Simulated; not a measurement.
# InSe: stress in a strained cell

InSe is deformed so: zz strain of -2 %. What stress and forces result, by LAPW, PAW and all-electron datasets made for the crystal?

Method: DFT PBE, scalar-relativistic.

### 1 The system as given

Symmetry: C2/m, No. 12, monoclinic system. Conventional cell: a = 11.736 Å, b = 4.110 Å, c = 4.610 Å, α = 90.00°, β = 110.30°, γ = 90.00°. Around In (site symmetry m) lie 3 Se at 2.58 to 2.78 Å and 1 In at 2.74 Å. Se (site symmetry m) has 3 In at 2.58 to 2.78 Å as nearest neighbours.

Coordinates:

```xyz
4
Lattice="5.8679 -2.0550 0.0000 5.8679 2.0550 0.0000 -1.5994 0.0000 4.3237" Properties=species:S:1:pos:R:3 pbc="T T T"
In   10.3665    0.0000    0.0216
In   -0.2301    0.0000    4.3020
Se    6.7188    0.0000    2.7758
Se    3.4176    0.0000    1.5479
```

Atoms are numbered in the order of the input: In1, In2, Se3, Se4.

### 2 The deformed structure

Space group C2/m before, C2/m after.

### 3 All-electron LAPW

input.yaml reads:

```yaml
crystal:
  lattice:
    - [5.8679026766, -2.055, 0.0]
    - [5.8679026766, 2.055, 0.0]
    - [-1.5994156962, 0.0, 4.2371832783]
  atoms:
    - { symbol: In, position: [0.884, 0.884, 0.005] }
    - { symbol: In, position: [0.116, 0.116, 0.995] }
    - { symbol: Se, position: [0.66, 0.66, 0.642] }
    - { symbol: Se, position: [0.34, 0.34, 0.358] }
kpoints:
  mp_grid: { grid: [7, 7, 6] }
  band_path:
    path:
      - [0.0, 0.0, 0.0]
      - [-0.2850306541, 0.2850306541, 0.0]
      - [-0.7149693459, -0.2850306541, 0.0]
      - [-0.5, -0.5, 0.0]
      - [0.0, 0.0, 0.0]
      - [-0.5, -0.5, 0.5]
      - [-0.747025957, -0.252974043, 0.5]
      - [-0.252974043, 0.252974043, 0.5]
      - [0.0, 0.0, 0.5]
    npoints: 5
scf:
  occupations: { method: fermi_dirac, width: 0.02 }
hamiltonian:
  xc: pbe
  pseudopotentials: { kind: all_electron, lapw: { basis_error: 0.0005 } }
output:
  forces: true
  stress: true
  eigenvalues: true
```

Launch:

```bash
> dft run input.yaml --threads 1 --pin off --max-ram 4096MiB --backend cpu --events-out ev --progress --plain --runs-dir out
```

Log (excerpt; [...] marks lines left out):

```text
LAPW: plane waves up to 9.113 Å⁻¹, error target 5.0e-4 eV per atom; small_component_spin mean_spin; Se in spheres of 1.236 Å, 24 of its electrons in bands, Dirac shells []; In in spheres of 1.325 Å, 21 of its electrons in bands, Dirac shells []
[...]
Pseudopotentials: kind: all_electron
Pseudopotential: In, LAPW, valence charge 21, Koelling and Harmon's equation, gaussian nucleus
Pseudopotential: Se, LAPW, valence charge 24, Koelling and Harmon's equation, gaussian nucleus
Functional definition: PBE
[...]
Crystal: 4 atoms, lattice volume = 102.188 Å³
Basis set: ecut = 316.437368899792 eV, 1307 PW (Γ), FFT grids on a1−a2, a2, a3, exchange–correlation at level 2
Bands: 54, of which v1, the nominal top of the filled ones, is band 45 counted from 1 (44 counted from 0)
Symmetry: 4 space group operations
Space group: C2/m (ITA 12), of the structure as read, at distance tolerance 4.7e-5 Å
k-points: 88 of 294
[...]
SCF iter   1: F=—  HF=-452345.490447 eV  |F-HF|=—  |Δ(HF+E_count)|=         —  Δρ=2.81e-2  dr2=1.55e0  ethr=1.73e-3  ⟨swp⟩=2.0  Hψ=29982  notcnv=0
[...]
the basis was enlarged: its passes take 760.2 KiB over the memory plan, 1 of 1 planned eigensolver slots
[...]
SCF iter   9: F=-452345.007226 eV  HF=-452345.007226 eV  |F-HF|=1.18e-8  |Δ(HF+E_count)|=   2.53e-7  Δρ=5.19e-6  dr2=3.78e-8  ethr=3.00e-10  ⟨swp⟩=3.0  Hψ=14352  notcnv=0
[...]
NSCF: frozen V_eff on 41 k-points
SCF converged after 9 iterations
Free energy (F): -452345.007226 eV
[...]
E sigma→0 (E₀):  -452345.007226 eV
Fermi energy:    11.233459 eV
[...]
--- Forces (eV/Å), atoms counted from 1 ---
  atom   1  In     0.07035741    -0.00000000     0.51309990
  atom   2  In    -0.07035741     0.00000000    -0.51309990
  atom   3  Se    -0.85102323     0.00000000    -0.37129580
  atom   4  Se     0.85102323    -0.00000000     0.37129580
[...]
--- Stress (GPa, compression-positive) ---
        6.487273      -0.000000       2.792725
       -0.000000       2.202714      -0.000000
        2.792725      -0.000000       3.741863
  P = ⅓ Tr σ = 4.1439 GPa (41.439 kbar)
--- Band table (eV; the first three rows and the last of 88) ---
[...]
```

Wall time 2.2 min (1 thread of Arm Neoverse V2, shared host); peak memory 1.1 GiB.

In short: pressure 4.14 GPa; gap 0.92 eV; largest force 0.928 eV/Å.

### 4 PAW on the default files

input.yaml reads:

```yaml
crystal:
  lattice:
    - [5.8679026766, -2.055, 0.0]
    - [5.8679026766, 2.055, 0.0]
    - [-1.5994156962, 0.0, 4.2371832783]
  atoms:
    - { symbol: In, position: [0.884, 0.884, 0.005] }
    - { symbol: In, position: [0.116, 0.116, 0.995] }
    - { symbol: Se, position: [0.66, 0.66, 0.642] }
    - { symbol: Se, position: [0.34, 0.34, 0.358] }
kpoints:
  mp_grid: { grid: [7, 7, 6] }
scf:
  occupations: { method: fermi_dirac, width: 0.02 }
hamiltonian:
  xc: pbe
  pseudopotentials: { kind: paw }
output:
  forces: true
  stress: true
  eigenvalues: true
  efg: { contact_densities: true }
```

Launch:

```bash
> dft run input.yaml --threads 1 --pin off --max-ram 4096MiB --backend cpu --events-out ev --progress --plain --runs-dir out
```

Log (excerpt; [...] marks lines left out):

```text
In: output.efg is read without spin–orbit coupling, which moves field gradients at and beside such atoms by some per cent and up to a factor of two; PAW files take it under magnetization.noncollinear and magnetization.spin_orbit
[...]
Pseudopotentials: kind: paw
Pseudopotential: In, paw, valence charge 13, recommended cutoff 420 eV (normal)
Pseudopotential: Se, paw, valence charge 16, recommended cutoff 420 eV (normal)
Functional definition: PBE
[...]
Crystal: 4 atoms, lattice volume = 102.188 Å³
Basis set: ecut = 420 eV, 2011 PW (Γ), exchange–correlation on 90×90×64 points (8 copies of the dense FFT grid, shifted against one another)
Bands: 35, of which v1, the nominal top of the filled ones, is band 29 counted from 1 (28 counted from 0)
Symmetry: 4 space group operations
Space group: C2/m (ITA 12), of the structure as read, at distance tolerance 4.7e-5 Å
k-points: 88 of 294
[...]
--- Stress (GPa, compression-positive) ---
        6.479388      -0.000000       2.792963
       -0.000000       2.196175      -0.000000
        2.792963      -0.000000       3.736369
  P = ⅓ Tr σ = 4.1373 GPa (41.373 kbar)
--- PAW observables at the nuclei: V_zz in 10²¹ V/m², potentials from the cell's mean, atoms counted from 1 ---
  atom   1  In V_zz =   -18.763128   η = 0.0340   by run symmetry: allowed
            electrostatic potential = -7937.883675 V   contact ρ = 1133027.288103 e/Å³
  atom   2  In V_zz =   -18.763128   η = 0.0340   by run symmetry: allowed
            electrostatic potential = -7937.883675 V   contact ρ = 1133027.288103 e/Å³
  atom   3  Se V_zz =    +7.785348   η = 0.5117   by run symmetry: allowed
            electrostatic potential = -4711.973819 V   contact ρ = 262886.257550 e/Å³
  atom   4  Se V_zz =    +7.785348   η = 0.5117   by run symmetry: allowed
            electrostatic potential = -4711.973819 V   contact ρ = 262886.257550 e/Å³
--- Band table (eV; the first three rows and the last of 88) ---
[...]
```

Run time: 16 s. Hardware: 1 thread of Arm Neoverse V2, shared host; peak memory 0.57 GiB.

In short: pressure 4.14 GPa; gap on the k mesh 0.94 eV; largest force 0.928 eV/Å; Vzz In1 -18.76 (η = 0.03), Se3 7.79 (η = 0.51) (10²¹ V/m²).

### 5 All-electron PAW on datasets made for the crystal

Changes to input.yaml since step 4:

```diff
@@ -16,3 +16,3 @@
   xc: pbe
-  pseudopotentials: { kind: paw }
+  pseudopotentials: { kind: all_electron, datasets: crystal }
 output:
```

Launch:

```bash
> dft run input.yaml --threads 1 --pin off --max-ram 4096MiB --backend cpu --events-out ev --progress --plain --runs-dir out
```

Log:

```text
hamiltonian.pseudopotentials.datasets: crystal makes datasets for this crystal and solves the spheres of its atoms anew in each pass: cutoff 240.0 eV, the density's 960.0 eV; for an error of 0.50 meV an atom under PBE, 2.0 meV for the cell; an energy difference from a run of another recipe may be off by several times the error for the cell, under r2SCAN by more, where some 0.1 meV an atom stays at smaller errors; Se in spheres of 1.191 Å, 6 of its electrons in bands, 10 on its site; In in spheres of 1.365 Å, 13 of its electrons in bands, 8 on its site; only band paths and densities of states list, in semicore columns, the levels of the semicore shells that are solved separately: 3d of Se, 4s of In, 4p of In
In: output.efg is read without spin–orbit coupling, which moves field gradients at and beside such atoms by some per cent and up to a factor of two; PAW files take it under magnetization.noncollinear and magnetization.spin_orbit
Engine: dft
Pseudopotentials: kind: all_electron
Pseudopotential: In, paw, valence charge 21, recommended cutoff 240 eV (normal), Koelling and Harmon's equation, gaussian nucleus
Pseudopotential: Se, paw, valence charge 16, recommended cutoff 240 eV (normal), Koelling and Harmon's equation, gaussian nucleus
Functional definition: PBE
  parameter kappa = 0.804
  parameter beta = 0.06672455060314922
  exchange = pbe_x(kappa = kappa, mu = beta*pi^2/3)
  correlation = pbe_c(beta = beta)
Crystal: 4 atoms, lattice volume = 102.188 Å³
Basis set: ecut = 240 eV, 861 PW (Γ), exchange–correlation on 64×64×48 points (8 copies of the dense FFT grid, shifted against one another)
Bands: 23, of which v1, the nominal top of the filled ones, is band 19 counted from 1 (18 counted from 0)
Symmetry: 4 space group operations
Space group: C2/m (ITA 12), of the structure as read, at distance tolerance 4.7e-5 Å
k-points: 88 of 294
Non-local potential: In, projectors of the file, l = 0: 1, l = 1: 1, l = 2: 2
Non-local potential: Se, projectors of the file, l = 0: 1, l = 1: 1
PAW form: soft (Blöchl's): semilocal exchange-correlation on the pseudo side does not see the compensation charge
PAW one-centre angular grid: In, 590 points (default); XC on its mesh's 1865 points in the sphere
PAW one-centre angular grid: Se, 110 points (default); XC on its mesh's 1855 points in the sphere
Initial density: superposition of atomic densities (neutral atoms: chi_scale 0, normalization atom)
Initial wavefunctions: pseudopotential atomic-orbital guess
Functional: x = pbe(κ = 0.804, μ = 0.2195149727645171), c = pbe(β = 0.06672455060314922)
iter 1 solved again at ethr=4.77e-3 eV; its pass at ethr=1.00e-1 eV (dr2=1.81e0 eV) is discarded
SCF iter   1: F=—  HF=-452345.436874 eV  |F-HF|=—  |Δ(HF+E_count)|=         —  Δρ=2.99e-2  dr2=1.71e0  ethr=4.77e-3  ⟨swp⟩=3.1  Hψ=10009  notcnv=0
preconditioner: auto → Resta (q_TF=auto, 2.314 Å⁻¹)  ε∞=4.1  [insulator: Δε(μ)=1.192 eV  Ē_g=12.856 eV  σ=0.020 eV  W_gap=1.00  n_scr=24 (ndim 8)  ℏωp=22.6 eV  f_vac=0.000  D(μ)=0.00/eV (n_scr^D=0)  ε∞_Penn≈4.1]
SCF iter   2: F=—  HF=-452345.044978 eV  |F-HF|=—  |Δ(HF+E_count)|=   3.92e-1  Δρ=1.49e-2  dr2=2.99e-1  ethr=4.51e-3  ⟨swp⟩=3.1  Hψ=4577  notcnv=0  defer=1
iter 3 solved again at ethr=4.88e-5 eV; its pass at ethr=7.88e-4 eV (dr2=1.85e-2 eV) is discarded
SCF iter   3: F=—  HF=-452345.002163 eV  |F-HF|=—  |Δ(HF+E_count)|=   4.28e-2  Δρ=4.67e-3  dr2=1.86e-2  ethr=4.88e-5  ⟨swp⟩=2.5  Hψ=10385  notcnv=0  defer=17
SCF iter   4: F=—  HF=-452345.003689 eV  |F-HF|=—  |Δ(HF+E_count)|=   1.53e-3  Δρ=1.44e-3  dr2=1.43e-3  ethr=4.88e-5  ⟨swp⟩=3.4  Hψ=5682  notcnv=0  defer=15
SCF iter   5: F=—  HF=-452345.007745 eV  |F-HF|=—  |Δ(HF+E_count)|=   4.06e-3  Δρ=4.78e-4  dr2=1.90e-4  ethr=3.77e-6  ⟨swp⟩=3.1  Hψ=5628  notcnv=0  defer=8
SCF iter   6: F=—  HF=-452345.007859 eV  |F-HF|=—  |Δ(HF+E_count)|=   1.13e-4  Δρ=2.34e-4  dr2=4.32e-5  ethr=5.00e-7  ⟨swp⟩=3.0  Hψ=5257  notcnv=0  defer=4
SCF iter   7: F=—  HF=-452345.007869 eV  |F-HF|=—  |Δ(HF+E_count)|=   9.81e-6  Δρ=6.53e-5  dr2=2.38e-6  ethr=1.14e-7  ⟨swp⟩=3.6  Hψ=4564  notcnv=0  defer=3
SCF iter   8: F=—  HF=-452345.007867 eV  |F-HF|=—  |Δ(HF+E_count)|=   1.74e-6  Δρ=2.52e-5  dr2=4.29e-7  ethr=6.26e-9  ⟨swp⟩=3.8  Hψ=4614  notcnv=0  defer=2
SCF iter   9: F=-452345.007866 eV  HF=-452345.007866 eV  |F-HF|=4.71e-8  |Δ(HF+E_count)|=   7.19e-7  Δρ=6.69e-6  dr2=4.12e-8  ethr=1.13e-9  ⟨swp⟩=3.0  Hψ=5380  notcnv=0  defer=2
SCF 1 converged in 9 iterations: F = -452345.007865 eV  dr2 = 4.12e-8
  Residual-converged pass: ⟨swp⟩=4.1  Hψ=4605  notcnv=0  max |occ|·‖R‖ = 6.6e-6 eV (tolerance 6.7e-6 eV)  dr2=3.99e-8  dr2_onsite=6.52e-8  max |Δocc| = 9.9e-16
SCF converged after 9 iterations
Free energy (F): -452345.007865 eV
Harris-Foulkes:  -452345.007865 eV  (|F-HF|=4.71e-8)
Internal energy: -452345.007865 eV  (E = F + TS)
E sigma→0 (E₀):  -452345.007865 eV
Past the cutoff: the bands carry plane waves up to 1.75 times it, of which those up to 1.5 times it add -0.000494 eV an atom, each by itself; the spheres take 0.000556 eV an atom off the energy for waves past 1.75 times it
By the cutoff:   a pressure is off by up to 0.009 GPa (1.2 times the spheres' own share and the shells' term, over an atom's volume, and 0.004 GPa: a bound that held against runs at twice the plane waves)
Past the cutoffs: a stress includes 0.0037 GPa for waves and charges beyond them, in addition to the slope of what the spheres take
In the spheres:  the bands' charges fall short by 1.8e-7 e at most (sound up to 1e-3), those of shells solved beside the bands by 5.5e-8 e (sound up to 5e-4)
Fermi energy:    11.233516 eV
--- Per-component energies (eV) ---
  The terms above E_closure are by the made datasets' own strengths, without shells solved beside the bands.
--- Forces (eV/Å), atoms counted from 1 ---
  atom   1  In     0.07039585    -0.00000000     0.51310272
  atom   2  In    -0.07039585     0.00000000    -0.51310272
  atom   3  Se    -0.85107642     0.00000000    -0.37136479
  atom   4  Se     0.85107642    -0.00000000     0.37136479
  max |Σ_I F_I| component: 1.11e-16 eV/Å
--- Stress (GPa, compression-positive) ---
        6.486927      -0.000000       2.792797
       -0.000000       2.201145      -0.000000
        2.792797      -0.000000       3.740307
  P = ⅓ Tr σ = 4.1428 GPa (41.428 kbar)
  It holds what live shells' own plane waves past their cutoff add
--- PAW observables at the nuclei: V_zz in 10²¹ V/m², potentials from the cell's mean, atoms counted from 1 ---
  atom   1  In V_zz =   -18.744203   η = 0.0331   by run symmetry: allowed
            electrostatic potential = -7937.771009 V   contact ρ = 1132968.406021 e/Å³
  atom   2  In V_zz =   -18.744203   η = 0.0331   by run symmetry: allowed
            electrostatic potential = -7937.771009 V   contact ρ = 1132968.406021 e/Å³
  atom   3  Se V_zz =    +7.841405   η = 0.5148   by run symmetry: allowed
            electrostatic potential = -4711.937762 V   contact ρ = 262956.704350 e/Å³
  atom   4  Se V_zz =    +7.841405   η = 0.5148   by run symmetry: allowed
            electrostatic potential = -4711.937762 V   contact ρ = 262956.704350 e/Å³
--- Band table (eV; the first three rows and the last of 88) ---
  k-point 0: bands = ["-4.0032", "-3.9452", "-3.6359", "-3.6183", "-3.5745", "-3.5692", "-3.5474", "-3.4828", "-3.4575", "-3.3087", "-2.8164", "-0.7191", "6.0767", "6.6777", "6.6832", "7.9267", "8.3370", "9.0132", "9.5179", "13.5868"]
  k-point 1: bands = ["-4.0069", "-3.9468", "-3.6370", "-3.6109", "-3.5745", "-3.5735", "-3.5489", "-3.4737", "-3.4568", "-3.3091", "-2.6798", "-0.8540", "5.4916", "6.3108", "6.8712", "8.4434", "8.4564", "9.5910", "9.7392", "13.2467"]
  k-point 2: bands = ["-4.0114", "-3.9502", "-3.6394", "-3.6001", "-3.5808", "-3.5710", "-3.5528", "-3.4602", "-3.4556", "-3.3082", "-2.3025", "-1.2254", "4.7300", "5.6725", "7.6706", "8.7793", "9.2880", "9.6469", "10.3513", "12.2838"]
  k-point 87: bands = ["-4.0509", "-3.7799", "-3.7578", "-3.7035", "-3.6330", "-3.5476", "-3.5416", "-3.5067", "-3.3850", "-3.2855", "-1.9718", "-1.2412", "4.4258", "5.3531", "7.6965", "8.1240", "9.3581", "9.4451", "10.4884", "12.5835"]
```

Wall time 21 s (1 thread of Arm Neoverse V2, shared host); peak memory 0.78 GiB.

Read from it: pressure 4.14 GPa; gap on the k mesh 0.94 eV; largest force 0.929 eV/Å; Vzz In1 -18.74 (η = 0.03), Se3 7.84 (η = 0.51) (10²¹ V/m²).

### 6 Stress and forces compared

Stress (GPa, compression positive):

| method | xx | yy | zz | yz | xz | xy |
| --- | --- | --- | --- | --- | --- | --- |
| LAPW | 6.49 | 2.20 | 3.74 | 0.00 | 2.79 | 0.00 |
| PAW | 6.48 | 2.20 | 3.74 | 0.00 | 2.79 | 0.00 |
| crystal datasets | 6.49 | 2.20 | 3.74 | 0.00 | 2.79 | 0.00 |

Forces (eV/Å):

| atom | LAPW x | LAPW y | LAPW z | PAW x | PAW y | PAW z | crystal datasets x | crystal datasets y | crystal datasets z |
| --- | --- | --- | --- | --- | --- | --- | --- | --- | --- |
| In1 | 0.070 | 0.000 | 0.513 | 0.070 | 0.000 | 0.513 | 0.070 | 0.000 | 0.513 |
| In2 | -0.070 | 0.000 | -0.513 | -0.070 | 0.000 | -0.513 | -0.070 | 0.000 | -0.513 |
| Se3 | -0.851 | 0.000 | -0.371 | -0.851 | 0.000 | -0.371 | -0.851 | 0.000 | -0.371 |
| Se4 | 0.851 | 0.000 | 0.371 | 0.851 | 0.000 | 0.371 | 0.851 | 0.000 | 0.371 |

| method | pressure (GPa) | gap on the k mesh (eV) | largest force (eV/Å) | Vzz In1 (10²¹ V/m²) | Vzz Se3 (10²¹ V/m²) | SCF cycles, all passes |
| --- | --- | --- | --- | --- | --- | --- |
| LAPW | 4.14 | 0.94 | 0.928 | – | – | 9 |
| PAW | 4.14 | 0.94 | 0.928 | -18.76 | 7.79 | 7 |
| crystal datasets | 4.14 | 0.94 | 0.929 | -18.74 | 7.84 | 9 |

### 7 Summary of results

| quantity | value |
| --- | --- |
| pressure | LAPW 4.14, PAW 4.14, crystal datasets 4.14 GPa |
| largest shear or deviatoric stress (LAPW) | 2.79 GPa |

What this shows: The largest part of the stress beyond the pressure is 2.79 GPa in size, in the xz component; the atoms are carried along and not relaxed. No run of the undeformed cell stands beside it, so the pressure holds what the given cell had before the change. PAW: stress within 0.01 GPa of LAPW, forces within 1 meV/Å. Crystal datasets: stress within 0.01 GPa of LAPW, forces within 1 meV/Å.
